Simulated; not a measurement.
# Ta: normal modes and further scans

This session takes Ta and sets out to compute the harmonic modes and strain the cell in the xy plane and along z independently.

Program: an electronic-structure code. Level of theory: DFT r2SCAN, scalar-relativistic, plane waves, PAW. These are calculated values, not measurements.

3 further runs of the same task are left out: 3 set aside as unsound or not needed.

## (1) The starting structure

Symmetry: Fm-3m, No. 225, cubic system. The conventional cell has a = 4.208 Å, b = 4.208 Å, c = 4.208 Å, α = 90.00°, β = 90.00°, γ = 90.00°. Ta (site symmetry m-3m) has 12 Ta at 2.98 Å as nearest neighbours.

Coordinates:

```
CELL_PARAMETERS angstrom
0.00000 -2.10393 -2.10393
-2.10393 0.00000 -2.10393
2.10393 2.10393 -4.20786
ATOMIC_POSITIONS crystal
Ta 0.50000 0.50000 0.50000
Ta 0.00000 0.00000 0.00000
```

It is built from the cell relaxed beforehand with the same method (18.63 Å³/atom).

## (2) Zero of the scan

The input, input.yaml:

```yaml
crystal:
  lattice:
    - [0.0, -2.1039285553, -2.1039285553]
    - [-2.1039285553, 0.0, -2.1039285553]
    - [2.1039285553, 2.1039285553, -4.2078571106]
  atoms:
    - { symbol: Ta, position: [0.5, 0.5, 0.5] }
    - { symbol: Ta, position: [0.0, 0.0, 0.0] }
basis:
  ecutwfc: 500
kpoints:
  mp_grid: { grid: [24, 24, 24] }
hamiltonian:
  xc: r2scan
scf:
  occupations: { method: gaussian, width: 0.15 }
output:
  forces: true
  stress: true
  eigenvalues: true
  write_density: true
  write_potential: true
  elf: true
  volumetric_format: npy
```

On the command line:

```sh
> dft run input.yaml --threads 2 --pin off --max-ram 5120MiB --backend cpu --events-out ev --progress --plain --runs-dir out
```

The program printed, shortened:

```text
Warning: RAYON_NUM_THREADS=2 ignored (pool sized by the plan → 2); use --threads N
[...]
Pseudopotentials: kind: paw
Pseudopotential: Ta, paw, valence charge 13, recommended cutoff 500 eV (meta_gga), Ta.paw
Functional definition: r2SCAN
[...]
Crystal: 2 atoms, lattice volume = 37.252 Å³
Basis set: ecut = 500 eV, 935 PW (Γ), exchange–correlation on 96×96×160 points (64 copies of the dense FFT grid, shifted against one another)
Bands: 17, of which v1, the nominal top of the filled ones, is band 13 counted from 1 (12 counted from 0)
Symmetry: 24 space group operations
Space group: Fm-3m (ITA 225), of the structure as read, at distance tolerance 3.3e-5 Å
k-points: 1313 of 13824
[...]
SCF iter   1: F=—  HF=-19888.125500 eV  |F-HF|=—  |Δ(HF+E_count)|=         —  Δρ=6.78e-3  dr2=5.14e-3  dr2_τ=3.24e-2  ethr=1.77e-3  ⟨swp⟩=5.1  Hψ=106769  notcnv=0
[...]
SCF iter   6: F=-19888.164641 eV  HF=-19888.164641 eV  |F-HF|=3.20e-8  |Δ(HF+E_count)|=   2.77e-8  Δρ=1.27e-5  dr2=2.72e-8  dr2_τ=4.60e-9  ethr=3.85e-10  ⟨swp⟩=8.6  Hψ=134563  notcnv=0
[...]
SCF converged after 6 iterations
Free energy (F): -19888.164641 eV
[...]
E sigma→0 (E₀):  -19888.152523 eV
Entropy (-TS):   -0.024236 eV (-12.118 meV/atom)
Fermi energy:    18.195115 eV
[...]
--- Forces (eV/Å), atoms counted from 1 ---
  atom   1  Ta    -0.00000000    -0.00000000    -0.00000000
  atom   2  Ta    -0.00000000     0.00000000    -0.00000000
[...]
--- Stress (GPa, compression-positive) ---
        0.022688       0.004006      -0.004006
        0.004006       0.022688      -0.004006
       -0.004006      -0.004006       0.022688
  P = ⅓ Tr σ = 0.0227 GPa (0.227 kbar)
--- Band table (eV; the first three rows and the last of 1313) ---
  k-point 0: bands = ["-51.2315", "-51.1308", "-17.6393", "-16.6850", "-16.6850", "-16.5407", "-16.5406", "-16.5406", "9.6189", "13.3348", "18.5241", "18.5241", "18.6970", "18.6970", "18.6970", "18.7045", "21.9838"]
[...]
```

Wall time 3.1 min (2 threads of AMD EPYC (Zen 3), shared host); peak memory 1.1 GiB.

Density in a lattice plane of the grid's cell (edges 2.98 and 5.15 Å, at 0.000 of the third edge), which holds Ta.

Ten even steps from ' ' (0.21 e/Å³) to '@' (4.39 e/Å³):
```
@@@@@@##--          ..==%%@@
%%@@%%++::            ..==##
======::..              ..::
  ....                      
                            
                            
                            
                            
                            
                            
                            
                            
                            
                            
                            
                        ....
==::..              ..::====
%%##==..            ::++%%@@
@@@@%%==..          --##@@@@
**%%@@**::          ::**@@%%
```
Columns run along the first of these edges and rows up along the second, over one cell in 14 and 20 even steps from the bottom left corner. Atoms in the plane (fractional): Ta at (0.00, 0.00).

ELF in the same plane.

Values, 12 rows by 6 columns:
```
0.59 0.69 0.28 0.31 0.17 0.60
0.49 0.48 0.15 0.37 0.37 0.18
0.30 0.30 0.32 0.42 0.45 0.36
0.56 0.61 0.56 0.38 0.27 0.38
0.42 0.50 0.48 0.33 0.19 0.24
0.31 0.29 0.29 0.30 0.29 0.29
0.42 0.24 0.19 0.33 0.48 0.50
0.56 0.38 0.27 0.38 0.56 0.61
0.30 0.36 0.45 0.42 0.32 0.30
0.49 0.18 0.37 0.37 0.15 0.48
0.59 0.60 0.17 0.31 0.28 0.69
0.00 0.65 0.27 0.29 0.27 0.65
```
Columns run along the first of these edges and rows up along the second, over one cell in 6 and 12 even steps from the bottom left corner. Atoms in the plane (fractional): Ta at (0.00, 0.00).

Both are smooth fields of the valence electrons: close to the nuclei they are not physical.

The highest ELF values outside the cores: 0.71 between the atoms, 1.8 Å from Ta.

The cell is repeated 2 times, 2 atoms in all. The reference gives a free energy of -19888.1646 eV, pressure 0.02 GPa, largest force 0.000 eV/Å and gap on the mesh none (metal).

## (3) Normal modes

input.yaml: that of step 2 with these lines changed.

```diff
@@ -17,8 +17,8 @@
 output:
-  forces: true
-  stress: true
   eigenvalues: true
-  write_density: true
-  write_potential: true
-  elf: true
-  volumetric_format: npy
+phonons:
+  method: fd
+  supercell: [1, 1, 1]
+  amplitude: 0.02
+  eigenvectors: true
+  dielectric: false
```

On the command line:

```sh
> dft run input.yaml --threads 2 --pin off --max-ram 5120MiB --backend cpu --events-out ev --progress --plain --runs-dir out
```

The program printed, shortened:

```text
Warning: RAYON_NUM_THREADS=2 ignored (pool sized by the plan → 2); use --threads N
[...]
Pseudopotentials: kind: paw
Pseudopotential: Ta, paw, valence charge 13, recommended cutoff 500 eV (meta_gga), Ta.paw
Functional definition: r2SCAN
[...]
Crystal: 2 atoms, lattice volume = 37.252 Å³
Basis set: ecut = 500 eV, 935 PW (Γ), exchange–correlation on 120×120×200 points (125 copies of the dense FFT grid, shifted against one another)
Bands: 17, of which v1, the nominal top of the filled ones, is band 13 counted from 1 (12 counted from 0)
Symmetry: 24 space group operations
k-points: 1313 of 13824
[...]
SCF iter   1: F=—  HF=-19888.125499 eV  |F-HF|=—  |Δ(HF+E_count)|=         —  Δρ=6.78e-3  dr2=5.14e-3  dr2_τ=3.24e-2  ethr=1.77e-3  ⟨swp⟩=5.1  Hψ=106769  notcnv=0
[...]
  atom   2  Ta    -0.00000000     0.00000000    -0.00000000
[...]
--- Band table (eV; the first three rows and the last of 1313) ---
  k-point 0: bands = ["-51.2315", "-51.1308", "-17.6393", "-16.6850", "-16.6850", "-16.5407", "-16.5406", "-16.5406", "9.6190", "13.3348", "18.5242", "18.5242", "18.6970", "18.6970", "18.6970", "18.7045", "21.9839"]
[...]
--- Phonons: 1 displaced member + reference (amplitude 0.02 Å, Σ member SCF iterations 8) ---
  symmetry images taken by strict's conditions (phonons.symmetry_images: auto; settled by no image being taken that strict refuses)
  ASR residual: 1.232e-5 → 0.000e0 eV/Å²; symmetrization residual: 1.332e-15 eV/Å²
  largest component of a force at the reference: 9.3e-30 eV/Å
  ASR residual per site (eV/Å²): 1.23e-5 1.23e-5
  Γ frequencies (cm⁻¹): 0.00 0.00 0.00 43.15 43.15 191.76
  density of states and harmonic sums: on the 24×24×13 q-mesh, interpolated from the force constants of a 1×1×1 supercell (no non-analytic term)
  largest difference from the sums on the solved wave vectors: F 8.00e-1 eV, S 1.06e-3 and C_V 2.58e-4 eV/K
[...]
```

Wall time 12 min (2 threads of AMD EPYC (Zen 3), shared host); peak memory 3.5 GiB.

Wavenumbers in cm⁻¹, from the file of eigenvectors (i: imaginary; no LO–TO term): 1: 0, 2: 0, 3: 0, 4: 43, 5: 43, 6: 192. The cell doubles the primitive one, so its zone centre also holds the primitive cell's point q = (0, 0, 1/2). Three modes near zero are the rigid translations.

## (4) Zero of the scan

The input, input.yaml:

```yaml
crystal:
  lattice:
    - [0.0, 2.1039285553, 2.1039285553]
    - [2.1039285553, 0.0, 2.1039285553]
    - [2.1039285553, 2.1039285553, 0.0]
  atoms:
    - { symbol: Ta, position: [0.0, 0.0, 0.0] }
basis:
  ecutwfc: 500
kpoints:
  mp_grid: { grid: [24, 24, 24] }
hamiltonian:
  xc: r2scan
scf:
  occupations: { method: gaussian, width: 0.15 }
output:
  forces: true
  stress: true
  eigenvalues: true
```

On the command line:

```sh
> dft run input.yaml --threads 2 --pin off --max-ram 5120MiB --backend cpu --events-out ev --progress --plain --runs-dir out
```

The program printed, shortened:

```text
Warning: RAYON_NUM_THREADS=2 ignored (pool sized by the plan → 2); use --threads N
[...]
Pseudopotentials: kind: paw
Pseudopotential: Ta, paw, valence charge 13, recommended cutoff 500 eV (meta_gga), Ta.paw
Functional definition: r2SCAN
[...]
Crystal: 1 atoms, lattice volume = 18.626 Å³
Basis set: ecut = 500 eV, 459 PW (Γ), exchange–correlation on 96×96×96 points (64 copies of the dense FFT grid, shifted against one another)
Bands: 11, of which v1, the nominal top of the filled ones, is band 7 counted from 1 (6 counted from 0)
Symmetry: 48 space group operations
Space group: Fm-3m (ITA 225), of the structure as read, at distance tolerance 2.7e-5 Å
k-points: 413 of 13824
[...]
SCF iter   1: F=—  HF=-9944.063076 eV  |F-HF|=—  |Δ(HF+E_count)|=         —  Δρ=6.77e-3  dr2=2.52e-3  dr2_τ=1.59e-2  ethr=1.77e-3  ⟨swp⟩=5.1  Hψ=26510  notcnv=0
[...]
SCF iter   6: F=-9944.082473 eV  HF=-9944.082473 eV  |F-HF|=1.06e-9  |Δ(HF+E_count)|=   4.81e-7  Δρ=5.87e-6  dr2=2.97e-9  dr2_τ=6.60e-11  ethr=7.69e-10  ⟨swp⟩=3.8  Hψ=18232  notcnv=0
[...]
SCF converged after 6 iterations
Free energy (F): -9944.082473 eV
[...]
E sigma→0 (E₀):  -9944.076520 eV
Entropy (-TS):   -0.011907 eV (-11.907 meV/atom)
Fermi energy:    18.195534 eV
[...]
--- Forces (eV/Å), atoms counted from 1 ---
  atom   1  Ta    -0.00000000    -0.00000000     0.00000000
[...]
--- Stress (GPa, compression-positive) ---
        0.015729       0.000000       0.000000
        0.000000       0.015729      -0.000000
       -0.000000      -0.000000       0.015729
  P = ⅓ Tr σ = 0.0157 GPa (0.157 kbar)
--- Band table (eV; the first three rows and the last of 413) ---
  k-point 0: bands = ["-51.2315", "-16.5407", "-16.5407", "-16.5407", "9.6190", "18.6970", "18.6970", "18.6970", "21.9839", "21.9839", "30.8069"]
[...]
```

It took 21 s on 2 threads of AMD EPYC (Zen 3), shared host; peak memory 0.46 GiB.

Reference values: F = -9944.0825 eV; pressure 0.02 GPa; largest force 0.000 eV/Å; gap on the mesh none (metal).

## (5) Next: a two-dimensional strain map

The cell is strained by p along both x and y and by q along z, with fractional coordinates fixed.

## (6) At p = -0.050, q = -0.050

input.yaml: that of step 4 with these lines changed.

```diff
@@ -2,5 +2,5 @@
   lattice:
-    - [0.0, 2.1039285553, 2.1039285553]
-    - [2.1039285553, 0.0, 2.1039285553]
-    - [2.1039285553, 2.1039285553, 0.0]
+    - [0.0, 1.9987321275, 1.9987321275]
+    - [1.9987321275, 0.0, 1.9987321275]
+    - [1.9987321275, 1.9987321275, 0.0]
   atoms:
```

On the command line:

```sh
> dft run input.yaml --threads 2 --pin off --max-ram 5120MiB --backend cpu --events-out ev --progress --plain --runs-dir out
```

The program printed, shortened:

```text
Warning: RAYON_NUM_THREADS=2 ignored (pool sized by the plan → 2); use --threads N
[...]
Pseudopotentials: kind: paw
Pseudopotential: Ta, paw, valence charge 13, recommended cutoff 500 eV (meta_gga), Ta.paw
Functional definition: r2SCAN
[...]
Crystal: 1 atoms, lattice volume = 15.970 Å³
Basis set: ecut = 500 eV, 411 PW (Γ), exchange–correlation on 96×96×96 points (64 copies of the dense FFT grid, shifted against one another)
Bands: 11, of which v1, the nominal top of the filled ones, is band 7 counted from 1 (6 counted from 0)
Symmetry: 48 space group operations
Space group: Fm-3m (ITA 225), of the structure as read, at distance tolerance 2.5e-5 Å
k-points: 413 of 13824
[...]
SCF iter   1: F=—  HF=-9943.751789 eV  |F-HF|=—  |Δ(HF+E_count)|=         —  Δρ=7.63e-3  dr2=3.53e-3  dr2_τ=2.62e-2  ethr=1.77e-3  ⟨swp⟩=5.4  Hψ=26374  notcnv=0
[...]
SCF iter   6: F=-9943.785048 eV  HF=-9943.785048 eV  |F-HF|=5.02e-10  |Δ(HF+E_count)|=   1.55e-8  Δρ=2.99e-6  dr2=5.05e-10  dr2_τ=2.38e-10  ethr=5.12e-11  ⟨swp⟩=3.1  Hψ=17301  notcnv=0
the search or the solves at the SCF's close seem to have found levels that the self-consistency loop had missed (the run counts 1). By its estimate they hold under 1e-12 electrons; where the run keeps them, the occupations were computed again with them
[...]
SCF converged after 6 iterations
Free energy (F): -9943.785048 eV
[...]
E sigma→0 (E₀):  -9943.779347 eV
Entropy (-TS):   -0.011403 eV (-11.403 meV/atom)
Fermi energy:    21.663138 eV
[...]
--- Forces (eV/Å), atoms counted from 1 ---
  atom   1  Ta    -0.00000000    -0.00000000     0.00000000
[...]
--- Stress (GPa, compression-positive) ---
       40.222980       0.000000      -0.000000
        0.000000      40.222980      -0.000000
        0.000000      -0.000000      40.222980
  P = ⅓ Tr σ = 40.2230 GPa (402.230 kbar)
--- Band table (eV; the first three rows and the last of 413) ---
  k-point 0: bands = ["-47.4340", "-12.5040", "-12.5040", "-12.5040", "12.4606", "22.0453", "22.0453", "22.0453", "26.0251", "26.0251", "34.5718"]
[...]
```

Wall time 23 s (2 threads of AMD EPYC (Zen 3), shared host); peak memory 0.46 GiB.

## (7) p = -0.050, q = 0.000

input.yaml: that of step 6 with these lines changed.

```diff
@@ -2,4 +2,4 @@
   lattice:
-    - [0.0, 1.9987321275, 1.9987321275]
-    - [1.9987321275, 0.0, 1.9987321275]
+    - [0.0, 1.9987321275, 2.1039285553]
+    - [1.9987321275, 0.0, 2.1039285553]
     - [1.9987321275, 1.9987321275, 0.0]
```

On the command line:

```sh
> dft run input.yaml --threads 2 --pin off --max-ram 5120MiB --backend cpu --events-out ev --progress --plain --runs-dir out
```

The program printed, shortened:

```text
Warning: RAYON_NUM_THREADS=2 ignored (pool sized by the plan → 2); use --threads N
[...]
Pseudopotentials: kind: paw
Pseudopotential: Ta, paw, valence charge 13, recommended cutoff 500 eV (meta_gga), Ta.paw
Functional definition: r2SCAN
[...]
Crystal: 1 atoms, lattice volume = 16.810 Å³
Basis set: ecut = 500 eV, 427 PW (Γ), exchange–correlation on 96×96×96 points (64 copies of the dense FFT grid, shifted against one another)
Bands: 11, of which v1, the nominal top of the filled ones, is band 7 counted from 1 (6 counted from 0)
Symmetry: 16 space group operations
Space group: I4/mmm (ITA 139), of the structure as read, at distance tolerance 2.6e-5 Å
k-points: 1063 of 13824
[...]
SCF iter   1: F=—  HF=-9943.943450 eV  |F-HF|=—  |Δ(HF+E_count)|=         —  Δρ=7.77e-3  dr2=3.49e-3  dr2_τ=2.17e-2  ethr=1.77e-3  ⟨swp⟩=5.3  Hψ=68057  notcnv=0
[...]
SCF iter   6: F=-9943.970897 eV  HF=-9943.970897 eV  |F-HF|=1.87e-10  |Δ(HF+E_count)|=   1.31e-8  Δρ=2.30e-6  dr2=3.89e-10  dr2_τ=2.00e-10  ethr=1.93e-10  ⟨swp⟩=3.0  Hψ=42401  notcnv=0
[...]
SCF converged after 6 iterations
Free energy (F): -9943.970897 eV
[...]
E sigma→0 (E₀):  -9943.964422 eV
Entropy (-TS):   -0.012949 eV (-12.949 meV/atom)
Fermi energy:    20.421302 eV
[...]
--- Forces (eV/Å), atoms counted from 1 ---
  atom   1  Ta     0.00000000     0.00000000    -0.00000000
[...]
--- Stress (GPa, compression-positive) ---
       20.526163       0.000000       0.000000
        0.000000      20.526163       0.000000
        0.000000      -0.000000      29.983163
  P = ⅓ Tr σ = 23.6785 GPa (236.785 kbar)
--- Band table (eV; the first three rows and the last of 1063) ---
  k-point 0: bands = ["-48.7277", "-13.9084", "-13.8864", "-13.8864", "11.4503", "20.3608", "21.1907", "21.1907", "23.9851", "25.2047", "33.3139"]
[...]
```

It took 44 s on 2 threads of AMD EPYC (Zen 3), shared host; peak memory 0.59 GiB.

## (8) Point p = -0.050, q = 0.050

input.yaml: that of step 7 with these lines changed.

```diff
@@ -2,4 +2,4 @@
   lattice:
-    - [0.0, 1.9987321275, 2.1039285553]
-    - [1.9987321275, 0.0, 2.1039285553]
+    - [0.0, 1.9987321275, 2.2091249831]
+    - [1.9987321275, 0.0, 2.2091249831]
     - [1.9987321275, 1.9987321275, 0.0]
```

On the command line:

```sh
> dft run input.yaml --threads 2 --pin off --max-ram 5120MiB --backend cpu --events-out ev --progress --plain --runs-dir out
```

The program printed, shortened:

```text
Warning: RAYON_NUM_THREADS=2 ignored (pool sized by the plan → 2); use --threads N
[...]
Pseudopotentials: kind: paw
Pseudopotential: Ta, paw, valence charge 13, recommended cutoff 500 eV (meta_gga), Ta.paw
Functional definition: r2SCAN
[...]
Crystal: 1 atoms, lattice volume = 17.651 Å³
Basis set: ecut = 500 eV, 461 PW (Γ), exchange–correlation on 96×96×96 points (64 copies of the dense FFT grid, shifted against one another)
Bands: 11, of which v1, the nominal top of the filled ones, is band 7 counted from 1 (6 counted from 0)
Symmetry: 16 space group operations
Space group: I4/mmm (ITA 139), of the structure as read, at distance tolerance 2.6e-5 Å
k-points: 1063 of 13824
[...]
SCF iter   1: F=—  HF=-9944.072921 eV  |F-HF|=—  |Δ(HF+E_count)|=         —  Δρ=8.50e-3  dr2=4.54e-3  dr2_τ=1.85e-2  ethr=1.77e-3  ⟨swp⟩=5.1  Hψ=68270  notcnv=0
[...]
SCF iter   6: F=-9944.095721 eV  HF=-9944.095721 eV  |F-HF|=5.69e-10  |Δ(HF+E_count)|=   2.36e-8  Δρ=3.90e-6  dr2=1.04e-9  dr2_τ=5.57e-10  ethr=5.40e-10  ⟨swp⟩=3.5  Hψ=44541  notcnv=0
[...]
SCF converged after 6 iterations
Free energy (F): -9944.095721 eV
[...]
E sigma→0 (E₀):  -9944.088911 eV
Entropy (-TS):   -0.013622 eV (-13.622 meV/atom)
Fermi energy:    19.275079 eV
[...]
--- Forces (eV/Å), atoms counted from 1 ---
  atom   1  Ta     0.00000000     0.00000000     0.00000000
[...]
--- Stress (GPa, compression-positive) ---
        6.403102       0.000000       0.000000
        0.000000       6.403102       0.000000
        0.000000       0.000000      17.306680
  P = ⅓ Tr σ = 10.0376 GPa (100.376 kbar)
--- Band table (eV; the first three rows and the last of 1063) ---
  k-point 0: bands = ["-49.9224", "-15.2030", "-15.1399", "-15.1399", "10.5528", "18.8600", "20.4410", "20.4410", "22.0931", "24.3978", "32.2398"]
[...]
```

It took 51 s on 2 threads of AMD EPYC (Zen 3), shared host; peak memory 0.6 GiB.

## (9) Point p = 0.000, q = -0.050

input.yaml: that of step 8 with these lines changed.

```diff
@@ -2,5 +2,5 @@
   lattice:
-    - [0.0, 1.9987321275, 2.2091249831]
-    - [1.9987321275, 0.0, 2.2091249831]
-    - [1.9987321275, 1.9987321275, 0.0]
+    - [0.0, 2.1039285553, 1.9987321275]
+    - [2.1039285553, 0.0, 1.9987321275]
+    - [2.1039285553, 2.1039285553, 0.0]
   atoms:
```

On the command line:

```sh
> dft run input.yaml --threads 2 --pin off --max-ram 5120MiB --backend cpu --events-out ev --progress --plain --runs-dir out
```

The program printed, shortened:

```text
[...]
SCF converged after 6 iterations
Free energy (F): -9944.067748 eV
[...]
E sigma→0 (E₀):  -9944.061503 eV
Entropy (-TS):   -0.012489 eV (-12.489 meV/atom)
Fermi energy:    19.267407 eV
[...]
--- Forces (eV/Å), atoms counted from 1 ---
  atom   1  Ta    -0.00000000     0.00000000     0.00000000
[...]
--- Stress (GPa, compression-positive) ---
       13.658538       0.000000       0.000000
        0.000000      13.658538       0.000000
        0.000000       0.000000       4.193339
  P = ⅓ Tr σ = 10.5035 GPa (105.035 kbar)
--- Band table (eV; the first three rows and the last of 1063) ---
  k-point 0: bands = ["-49.9949", "-15.2413", "-15.2397", "-15.2397", "10.5042", "19.5502", "19.5502", "20.2940", "22.7330", "23.7540", "32.0590"]
[...]
```

Wall time 44 s (2 threads of AMD EPYC (Zen 3), shared host); peak memory 0.6 GiB.

## (10) p = 0.000, q = 0.050

input.yaml: that of step 9 with these lines changed.

```diff
@@ -2,4 +2,4 @@
   lattice:
-    - [0.0, 2.1039285553, 1.9987321275]
-    - [2.1039285553, 0.0, 1.9987321275]
+    - [0.0, 2.1039285553, 2.2091249831]
+    - [2.1039285553, 0.0, 2.2091249831]
     - [2.1039285553, 2.1039285553, 0.0]
```

On the command line:

```sh
> dft run input.yaml --threads 2 --pin off --max-ram 5120MiB --backend cpu --events-out ev --progress --plain --runs-dir out
```

The program printed, shortened:

```text
Warning: RAYON_NUM_THREADS=2 ignored (pool sized by the plan → 2); use --threads N
[...]
Pseudopotentials: kind: paw
Pseudopotential: Ta, paw, valence charge 13, recommended cutoff 500 eV (meta_gga), Ta.paw
Functional definition: r2SCAN
[...]
Crystal: 1 atoms, lattice volume = 19.557 Å³
Basis set: ecut = 500 eV, 517 PW (Γ), exchange–correlation on 96×96×96 points (64 copies of the dense FFT grid, shifted against one another)
Bands: 11, of which v1, the nominal top of the filled ones, is band 7 counted from 1 (6 counted from 0)
Symmetry: 16 space group operations
Space group: I4/mmm (ITA 139), of the structure as read, at distance tolerance 2.7e-5 Å
k-points: 1063 of 13824
[...]
SCF iter   1: F=—  HF=-9944.047324 eV  |F-HF|=—  |Δ(HF+E_count)|=         —  Δρ=6.75e-3  dr2=2.95e-3  dr2_τ=1.41e-2  ethr=1.77e-3  ⟨swp⟩=5.0  Hψ=68526  notcnv=0
[...]
SCF iter   6: F=-9944.063045 eV  HF=-9944.063045 eV  |F-HF|=7.18e-8  |Δ(HF+E_count)|=   8.07e-8  Δρ=3.22e-5  dr2=8.85e-8  dr2_τ=1.92e-8  ethr=7.69e-10  ⟨swp⟩=6.0  Hψ=52935  notcnv=0
[...]
SCF converged after 6 iterations
Free energy (F): -9944.063045 eV
[...]
E sigma→0 (E₀):  -9944.055943 eV
Entropy (-TS):   -0.014203 eV (-14.203 meV/atom)
Fermi energy:    17.177381 eV
[...]
--- Forces (eV/Å), atoms counted from 1 ---
  atom   1  Ta    -0.00000000     0.00000000     0.00000000
[...]
--- Stress (GPa, compression-positive) ---
      -10.403089       0.000000       0.000000
        0.000000     -10.403089       0.000000
        0.000000       0.000000      -6.637885
  P = ⅓ Tr σ = -9.1480 GPa (-91.480 kbar)
--- Band table (eV; the first three rows and the last of 1063) ---
  k-point 0: bands = ["-52.3595", "-17.7269", "-17.7139", "-17.7139", "8.8297", "17.2725", "17.9601", "17.9601", "20.3043", "21.2510", "29.7384"]
[...]
```

Wall time 52 s (2 threads of AMD EPYC (Zen 3), shared host); peak memory 0.62 GiB.

[end of part 1 of 2]
